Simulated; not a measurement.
# Rb2FeCuF6: structure and electronic properties, part 2 of 3

Aim: for Rb2FeCuF6, find the equilibrium cell, see whether it has a gap, which orbitals make up the states near it and how charge is shared and compare with the cell as listed.

DFT PBE, scalar-relativistic, plane waves, PAW.

## 4. Static run: bands, density of states and charges

The input, input.yaml:

```yaml
crystal:
  lattice:
    - [0.0, 4.2273384505, 4.2273384505]
    - [4.2273384505, 0.0, 4.2273384505]
    - [4.2273384505, 4.2273384505, 0.0]
  atoms:
    - { symbol: Rb, position: [0.25, 0.25, 0.25] }
    - { symbol: Rb, position: [0.75, 0.75, 0.75] }
    - { symbol: Fe, position: [0.0, 0.0, 0.0], spin: 4.11 }
    - { symbol: Cu, position: [0.5, 0.5, 0.5] }
    - { symbol: F, position: [0.2379959318, 0.2379959318, 0.7620040682] }
    - { symbol: F, position: [0.2379959318, 0.7620040682, 0.7620040682] }
    - { symbol: F, position: [0.7620040682, 0.7620040682, 0.2379959318] }
    - { symbol: F, position: [0.2379959318, 0.7620040682, 0.2379959318] }
    - { symbol: F, position: [0.7620040682, 0.2379959318, 0.7620040682] }
    - { symbol: F, position: [0.7620040682, 0.2379959318, 0.2379959318] }
basis:
  ecutwfc: 420
kpoints:
  mp_grid: { grid: [8, 8, 8] }
  band_path:
    path:
      - [[0.0, 0.0, 0.0], [0.5, 0.0, 0.5], [0.625, 0.25, 0.625]]
      - [[0.375, 0.375, 0.75], [0.0, 0.0, 0.0], [0.5, 0.5, 0.5], [0.5, 0.25, 0.75], [0.5, 0.0, 0.5]]
    npoints: 14
hamiltonian:
  xc: pbe
scf:
  occupations: { method: gaussian, width: 0.1 }
  n_extra_bands: 25
output:
  forces: true
  stress: true
  eigenvalues: true
  populations: true
  dos: { projected: true, de: 0.02, nscf_kmesh: { grid: [12, 12, 12] } }
  bader: true
  write_density: true
  write_potential: true
  elf: true
  volumetric_format: npy
magnetization:
  spin_polarized: true
checkpoint:
  read: start.run
  write: ck
  compress: false
  write_wavefunctions: false
  write_every: 100000
```

On the command line:

```bash
dft run input.yaml --threads 2 --pin off --max-ram 5120MiB --backend cpu --events-out ev --progress --plain --runs-dir out
```

The program printed:

```text
Warning: RAYON_NUM_THREADS=2 ignored (pool sized by the plan → 2); use --threads N
scf.n_extra_bands = 25 over 48 filled bands (N_el = 95.0): the run solves 73 bands
Engine: dft, x86_64-unknown-linux-gnu
Pseudopotentials: kind: paw
Pseudopotential: Rb, paw, valence charge 9, recommended cutoff 420 eV (normal), Rb.paw
Pseudopotential: Fe, paw, valence charge 16, recommended cutoff 420 eV (normal), Fe.paw
Pseudopotential: Cu, paw, valence charge 19, recommended cutoff 420 eV (normal), Cu.paw
Pseudopotential: F, paw, valence charge 7, recommended cutoff 420 eV (normal), F.paw
Functional definition: PBE
  parameter kappa = 0.804
  parameter beta = 0.06672455060314922
  exchange = pbe_x(kappa = kappa, mu = beta*pi^2/3)
  correlation = pbe_c(beta = beta)
Crystal: 10 atoms, lattice volume = 151.088 Å³
Basis set: ecut = 420 eV, 2891 PW (Γ), exchange–correlation on 80×80×80 points (8 copies of the dense FFT grid, shifted against one another)
Bands: 73, of which v1, the nominal top of the filled ones, is band 48 counted from 1 (47 counted from 0)
Symmetry: 48 space group operations
Space group: Fm-3m (ITA 225), of the structure as read, at distance tolerance 5.3e-5 Å
Magnetic group: BNS 225.116 (UNI 1618), of the structure as read, at distance tolerance 5.3e-5 Å
k-points: 29 of 512
Non-local potential: Rb, projectors of the file, l = 0: 3, l = 1: 2, l = 2: 2
Non-local potential: Fe, projectors of the file, l = 0: 3, l = 1: 2, l = 2: 3, l = 3: 1
Non-local potential: Cu, projectors of the file, l = 0: 3, l = 1: 2, l = 2: 3, l = 3: 1
Non-local potential: F, projectors of the file, l = 0: 2, l = 1: 2, l = 2: 1
PAW form: soft (Blöchl's): semilocal exchange-correlation on the pseudo side does not see the compensation charge
PAW one-centre angular grid: Rb, 110 points (default); XC on 64 Gauss nodes
PAW one-centre angular grid: Fe, 590 points (default); XC on 64 Gauss nodes
PAW one-centre angular grid: Cu, 590 points (default); XC on 64 Gauss nodes
PAW one-centre angular grid: F, 110 points (default); XC on 64 Gauss nodes
Initial density: read from a saved state, or passed on in memory by an earlier SCF of this step, an earlier step, the calling program or the single point that the run made first
Stability of the state it starts from, as read at its close in the collinear treatment: not read negative (Ritz values of 1 − χ₀K, real part plus size of imaginary part, from 0.57 to 1.2, by its mixing steps under the symmetry group of the SCF that read it); its run was given moments
Starting moments: Σ|m| = 4.11 μB on 1 of 10 sites; this step starts from the density that it was given
Initial wavefunctions: pseudopotential atomic-orbital guess
Functional: x = pbe(κ = 0.804, μ = 0.2195149727645171), c = pbe(β = 0.06672455060314922)
iter 1 solved again at ethr=2.84e-7 eV; its pass at ethr=3.10e-3 eV (dr2=2.70e-4 eV) is discarded
SCF iter   1: F=—  HF=-22496.207623 eV  |F-HF|=—  |Δ(HF+E_count)|=         —  Δρ=4.97e-7 (↑2.72e-7 ↓4.97e-7)  dr2=4.81e-10  dr2_m=2.27e-11  M=4.573 μB ∫|m|=4.686 μB  β_m=0.30  ethr=2.84e-7  ⟨swp⟩=3.8  Hψ=30369  notcnv=0
eigensolver tolerance schedule: the retry pair's looser diagonalisation over-reported the residual by 561928.58 of it (diagonalisation noise at an unbounded share of the residual, at the tolerance the schedule requests for it); recorded, not acted on — ethr = c·dr2/N_el stays at c = 1.0e-1
preconditioner: auto → Kerker (q_TF=auto, 2.525 Å⁻¹)  [metal: Δε(μ)=0.016 eV  Ē_g=17.713 eV  σ=0.100 eV  W_gap=0.09  n_scr=50 (ndim 8)  ℏωp=26.9 eV  f_vac=0.061  D(μ)=8.33/eV (n_scr^D=64)]
spin=Collinear: Kerker preconditioning applied to the charge; magnetization (m = ρ↑ − ρ↓) channel mixes plain (no charge-response kernel on spin).
SCF iter   2: F=—  HF=-22496.207619 eV  |F-HF|=—  |Δ(HF+E_count)|=   4.18e-6  Δρ=9.15e-7 (↑9.15e-7 ↓8.19e-7)  dr2=2.69e-9  dr2_m=4.00e-10  M=4.573 μB ∫|m|=4.686 μB  β_m=0.30  ethr=1.00e-12  ⟨swp⟩=13.8  Hψ=32036  notcnv=0
SCF iter   3: F=-22496.207619 eV  HF=-22496.207619 eV  |F-HF|=6.75e-9  |Δ(HF+E_count)|=  7.28e-11  Δρ=1.41e-6 (↑1.38e-6 ↓1.41e-6)  dr2=7.25e-9  dr2_m=1.19e-9  M=4.573 μB ∫|m|=4.686 μB  ethr=1.00e-12  ⟨swp⟩=4.0  Hψ=17042  notcnv=0
SCF 1 converged in 3 iterations: F = -22496.207619 eV  dr2 = 7.25e-9
Symmetry: 12 space group operations
k-points: 65 of 512
Initial wavefunctions: those read from a saved state, or passed on in memory by an earlier step or the calling program
iter 1 solved again at ethr=7.63e-12 eV; its pass at ethr=1.05e-6 eV (dr2=7.25e-9 eV) is discarded
SCF iter   1: F=—  HF=-22496.207619 eV  |F-HF|=—  |Δ(HF+E_count)|=         —  Δρ=1.41e-6 (↑1.38e-6 ↓1.41e-6)  dr2=7.25e-9  dr2_m=1.19e-9  M=4.573 μB ∫|m|=4.686 μB  ethr=7.63e-12  ⟨swp⟩=1.0  Hψ=36423  notcnv=0
spin=Collinear: Kerker preconditioning applied to the charge; magnetization (m = ρ↑ − ρ↓) channel mixes plain (no charge-response kernel on spin).
SCF iter   2: F=—  HF=-22496.208231 eV  |F-HF|=—  |Δ(HF+E_count)|=   6.12e-4  Δρ=1.17e-3 (↑1.14e-3 ↓1.17e-3)  dr2=3.95e-3  dr2_m=1.08e-3  M=4.531 μB ∫|m|=4.676 μB  ethr=1.05e-6  ⟨swp⟩=1.0  Hψ=31489  notcnv=0
SCF iter   3: F=—  HF=-22496.208229 eV  |F-HF|=—  |Δ(HF+E_count)|=   2.02e-6  Δρ=2.54e-4 (↑2.52e-4 ↓2.54e-4)  dr2=2.56e-4  dr2_m=3.50e-5  M=4.563 μB ∫|m|=4.690 μB  ethr=1.05e-6  ⟨swp⟩=1.0  Hψ=19500  notcnv=0
SCF iter   4: F=—  HF=-22496.208225 eV  |F-HF|=—  |Δ(HF+E_count)|=   4.45e-6  Δρ=4.11e-5 (↑4.11e-5 ↓3.91e-5)  dr2=6.54e-6  dr2_m=8.51e-7  M=4.557 μB ∫|m|=4.688 μB  ethr=3.74e-7  ⟨swp⟩=1.0  Hψ=19500  notcnv=0
SCF iter   5: F=-22496.208225 eV  HF=-22496.208225 eV  |F-HF|=1.53e-9  |Δ(HF+E_count)|=   1.34e-7  Δρ=1.25e-6 (↑1.11e-6 ↓1.25e-6)  dr2=1.96e-9  dr2_m=1.03e-9  M=4.555 μB ∫|m|=4.688 μB  ethr=1.05e-10  ⟨swp⟩=1.2  Hψ=19561  notcnv=0
SCF iter   6: F=-22496.208225 eV  HF=-22496.208225 eV  |F-HF|=1.43e-9  |Δ(HF+E_count)|=  1.60e-10  Δρ=1.25e-6 (↑1.06e-6 ↓1.25e-6)  dr2=1.88e-9  dr2_m=9.92e-10  M=4.555 μB ∫|m|=4.688 μB  ethr=2.06e-12  ⟨swp⟩=1.1  Hψ=28885  notcnv=0
SCF 2 converged in 6 iterations: F = -22496.208225 eV  dr2 = 1.88e-9
an SCF along what the orbitals of the run's state read of its open shells (or to have them read: on a GPU, or by another smearing), with 36 of the crystal's symmetry operations given up (65 k-points in place of 29), reached no lower state that the run goes on to. This is no proof of a minimum
Symmetry: 16 space group operations
k-points: 59 of 512
iter 1 solved again at ethr=7.63e-12 eV; its pass at ethr=1.05e-6 eV (dr2=7.25e-9 eV) is discarded
SCF iter   1: F=—  HF=-22496.207619 eV  |F-HF|=—  |Δ(HF+E_count)|=         —  Δρ=1.41e-6 (↑1.38e-6 ↓1.41e-6)  dr2=7.25e-9  dr2_m=1.19e-9  M=4.573 μB ∫|m|=4.686 μB  ethr=7.63e-12  ⟨swp⟩=1.0  Hψ=33055  notcnv=0
spin=Collinear: Kerker preconditioning applied to the charge; magnetization (m = ρ↑ − ρ↓) channel mixes plain (no charge-response kernel on spin).
SCF iter   2: F=—  HF=-22496.208674 eV  |F-HF|=—  |Δ(HF+E_count)|=   1.06e-3  Δρ=6.95e-4 (↑4.45e-4 ↓6.95e-4)  dr2=4.54e-4  dr2_m=3.28e-4  M=4.552 μB ∫|m|=4.684 μB  ethr=1.05e-6  ⟨swp⟩=1.0  Hψ=28686  notcnv=0
SCF iter   3: F=—  HF=-22496.210004 eV  |F-HF|=—  |Δ(HF+E_count)|=   1.33e-3  Δρ=9.44e-5 (↑9.44e-5 ↓6.25e-5)  dr2=2.02e-5  dr2_m=2.07e-6  M=4.512 μB ∫|m|=4.695 μB  ethr=1.05e-6  ⟨swp⟩=1.0  Hψ=17784  notcnv=0
SCF iter   4: F=—  HF=-22496.210004 eV  |F-HF|=—  |Δ(HF+E_count)|=   3.46e-7  Δρ=1.79e-5 (↑1.79e-5 ↓1.56e-5)  dr2=7.46e-7  dr2_m=1.83e-7  M=4.511 μB ∫|m|=4.694 μB  ethr=3.11e-8  ⟨swp⟩=1.0  Hψ=17700  notcnv=0
SCF iter   5: F=—  HF=-22496.210004 eV  |F-HF|=—  |Δ(HF+E_count)|=   1.42e-8  Δρ=7.07e-6 (↑5.39e-6 ↓7.07e-6)  dr2=1.40e-7  dr2_m=3.05e-8  M=4.511 μB ∫|m|=4.694 μB  ethr=1.33e-9  ⟨swp⟩=1.0  Hψ=17730  notcnv=0
```

Run time: 20 min. Hardware: 2 threads of AMD EPYC (Zen 3), shared host.

start.run is the saved state of the run that this one goes on from.

It was stopped at the time limit.

## 5. Electronic structure at the relaxed geometry

Changes to input.yaml since step 4:

```diff
@@ -20,7 +20,2 @@
   mp_grid: { grid: [8, 8, 8] }
-  band_path:
-    path:
-      - [[0.0, 0.0, 0.0], [0.5, 0.0, 0.5], [0.625, 0.25, 0.625]]
-      - [[0.375, 0.375, 0.75], [0.0, 0.0, 0.0], [0.5, 0.5, 0.5], [0.5, 0.25, 0.75], [0.5, 0.0, 0.5]]
-    npoints: 14
 hamiltonian:
@@ -36,3 +31,3 @@
   dos: { projected: true, de: 0.02, nscf_kmesh: { grid: [12, 12, 12] } }
-  bader: true
+  bader: false
   write_density: true
```

On the command line:

```bash
dft run input.yaml --threads 2 --pin off --max-ram 5120MiB --backend cpu --events-out ev --progress --plain --runs-dir out
```

The program printed:

```text
Warning: RAYON_NUM_THREADS=2 ignored (pool sized by the plan → 2); use --threads N
scf.n_extra_bands = 25 over 48 filled bands (N_el = 95.0): the run solves 73 bands
[... 11 set-up lines as earlier in the session ...]
Crystal: 10 atoms, lattice volume = 151.088 Å³
Basis set: ecut = 420 eV, 2891 PW (Γ), exchange–correlation on 80×80×80 points (8 copies of the dense FFT grid, shifted against one another)
Bands: 73, of which v1, the nominal top of the filled ones, is band 48 counted from 1 (47 counted from 0)
[... 2 set-up lines as earlier in the session ...]
Magnetic group: BNS 225.116 (UNI 1618), of the structure as read, at distance tolerance 5.3e-5 Å
k-points: 29 of 512
[... 10 set-up lines as earlier in the session ...]
Stability of the state it starts from, as read at its close in the collinear treatment: not read negative (Ritz values of 1 − χ₀K, real part plus size of imaginary part, from 0.57 to 1.2, by its mixing steps under the symmetry group of the SCF that read it); its run was given moments
Starting moments: Σ|m| = 4.11 μB on 1 of 10 sites; this step starts from the density that it was given
[... 2 set-up lines as earlier in the session ...]
iter 1 solved again at ethr=2.84e-7 eV; its pass at ethr=3.10e-3 eV (dr2=2.70e-4 eV) is discarded
SCF iter   1: F=—  HF=-22496.207623 eV  |F-HF|=—  |Δ(HF+E_count)|=         —  Δρ=4.97e-7 (↑2.72e-7 ↓4.97e-7)  dr2=4.81e-10  dr2_m=2.27e-11  M=4.573 μB ∫|m|=4.686 μB  β_m=0.30  ethr=2.84e-7  ⟨swp⟩=3.8  Hψ=30369  notcnv=0
eigensolver tolerance schedule: the retry pair's looser diagonalisation over-reported the residual by 561928.58 of it (diagonalisation noise at an unbounded share of the residual, at the tolerance the schedule requests for it); recorded, not acted on — ethr = c·dr2/N_el stays at c = 1.0e-1
preconditioner: auto → Kerker (q_TF=auto, 2.525 Å⁻¹)  [metal: Δε(μ)=0.016 eV  Ē_g=17.713 eV  σ=0.100 eV  W_gap=0.09  n_scr=50 (ndim 8)  ℏωp=26.9 eV  f_vac=0.061  D(μ)=8.33/eV (n_scr^D=64)]
spin=Collinear: Kerker preconditioning applied to the charge; magnetization (m = ρ↑ − ρ↓) channel mixes plain (no charge-response kernel on spin).
SCF iter   2: F=—  HF=-22496.207619 eV  |F-HF|=—  |Δ(HF+E_count)|=   4.18e-6  Δρ=9.15e-7 (↑9.15e-7 ↓8.19e-7)  dr2=2.69e-9  dr2_m=4.00e-10  M=4.573 μB ∫|m|=4.686 μB  β_m=0.30  ethr=1.00e-12  ⟨swp⟩=13.8  Hψ=32036  notcnv=0
SCF iter   3: F=-22496.207619 eV  HF=-22496.207619 eV  |F-HF|=6.75e-9  |Δ(HF+E_count)|=  7.28e-11  Δρ=1.41e-6 (↑1.38e-6 ↓1.41e-6)  dr2=7.25e-9  dr2_m=1.19e-9  M=4.573 μB ∫|m|=4.686 μB  ethr=1.00e-12  ⟨swp⟩=4.0  Hψ=17042  notcnv=0
SCF 1 converged in 3 iterations: F = -22496.207619 eV  dr2 = 7.25e-9
[... 1 set-up line as earlier in the session ...]
k-points: 65 of 512
[... 1 set-up line as earlier in the session ...]
iter 1 solved again at ethr=7.63e-12 eV; its pass at ethr=1.05e-6 eV (dr2=7.25e-9 eV) is discarded
SCF iter   1: F=—  HF=-22496.207619 eV  |F-HF|=—  |Δ(HF+E_count)|=         —  Δρ=1.41e-6 (↑1.38e-6 ↓1.41e-6)  dr2=7.25e-9  dr2_m=1.19e-9  M=4.573 μB ∫|m|=4.686 μB  ethr=7.63e-12  ⟨swp⟩=1.0  Hψ=36423  notcnv=0
spin=Collinear: Kerker preconditioning applied to the charge; magnetization (m = ρ↑ − ρ↓) channel mixes plain (no charge-response kernel on spin).
SCF iter   2: F=—  HF=-22496.208231 eV  |F-HF|=—  |Δ(HF+E_count)|=   6.12e-4  Δρ=1.17e-3 (↑1.14e-3 ↓1.17e-3)  dr2=3.95e-3  dr2_m=1.08e-3  M=4.531 μB ∫|m|=4.676 μB  ethr=1.05e-6  ⟨swp⟩=1.0  Hψ=31489  notcnv=0
SCF iter   3: F=—  HF=-22496.208229 eV  |F-HF|=—  |Δ(HF+E_count)|=   2.02e-6  Δρ=2.54e-4 (↑2.52e-4 ↓2.54e-4)  dr2=2.56e-4  dr2_m=3.50e-5  M=4.563 μB ∫|m|=4.690 μB  ethr=1.05e-6  ⟨swp⟩=1.0  Hψ=19500  notcnv=0
SCF iter   4: F=—  HF=-22496.208225 eV  |F-HF|=—  |Δ(HF+E_count)|=   4.45e-6  Δρ=4.11e-5 (↑4.11e-5 ↓3.91e-5)  dr2=6.54e-6  dr2_m=8.51e-7  M=4.557 μB ∫|m|=4.688 μB  ethr=3.74e-7  ⟨swp⟩=1.0  Hψ=19500  notcnv=0
SCF iter   5: F=-22496.208225 eV  HF=-22496.208225 eV  |F-HF|=1.53e-9  |Δ(HF+E_count)|=   1.34e-7  Δρ=1.25e-6 (↑1.11e-6 ↓1.25e-6)  dr2=1.96e-9  dr2_m=1.03e-9  M=4.555 μB ∫|m|=4.688 μB  ethr=1.05e-10  ⟨swp⟩=1.2  Hψ=19561  notcnv=0
SCF iter   6: F=-22496.208225 eV  HF=-22496.208225 eV  |F-HF|=1.43e-9  |Δ(HF+E_count)|=  1.60e-10  Δρ=1.25e-6 (↑1.06e-6 ↓1.25e-6)  dr2=1.88e-9  dr2_m=9.92e-10  M=4.555 μB ∫|m|=4.688 μB  ethr=2.06e-12  ⟨swp⟩=1.1  Hψ=28885  notcnv=0
SCF 2 converged in 6 iterations: F = -22496.208225 eV  dr2 = 1.88e-9
an SCF along what the orbitals of the run's state read of its open shells (or to have them read: on a GPU, or by another smearing), with 36 of the crystal's symmetry operations given up (65 k-points in place of 29), reached no lower state that the run goes on to. This is no proof of a minimum
[... 1 set-up line as earlier in the session ...]
k-points: 59 of 512
iter 1 solved again at ethr=7.63e-12 eV; its pass at ethr=1.05e-6 eV (dr2=7.25e-9 eV) is discarded
SCF iter   1: F=—  HF=-22496.207619 eV  |F-HF|=—  |Δ(HF+E_count)|=         —  Δρ=1.41e-6 (↑1.38e-6 ↓1.41e-6)  dr2=7.25e-9  dr2_m=1.19e-9  M=4.573 μB ∫|m|=4.686 μB  ethr=7.63e-12  ⟨swp⟩=1.0  Hψ=33055  notcnv=0
spin=Collinear: Kerker preconditioning applied to the charge; magnetization (m = ρ↑ − ρ↓) channel mixes plain (no charge-response kernel on spin).
```

Wall time 13 min (2 threads of AMD EPYC (Zen 3), shared host).

It was stopped at the time limit.

(Part 2 of 3 ends here.)
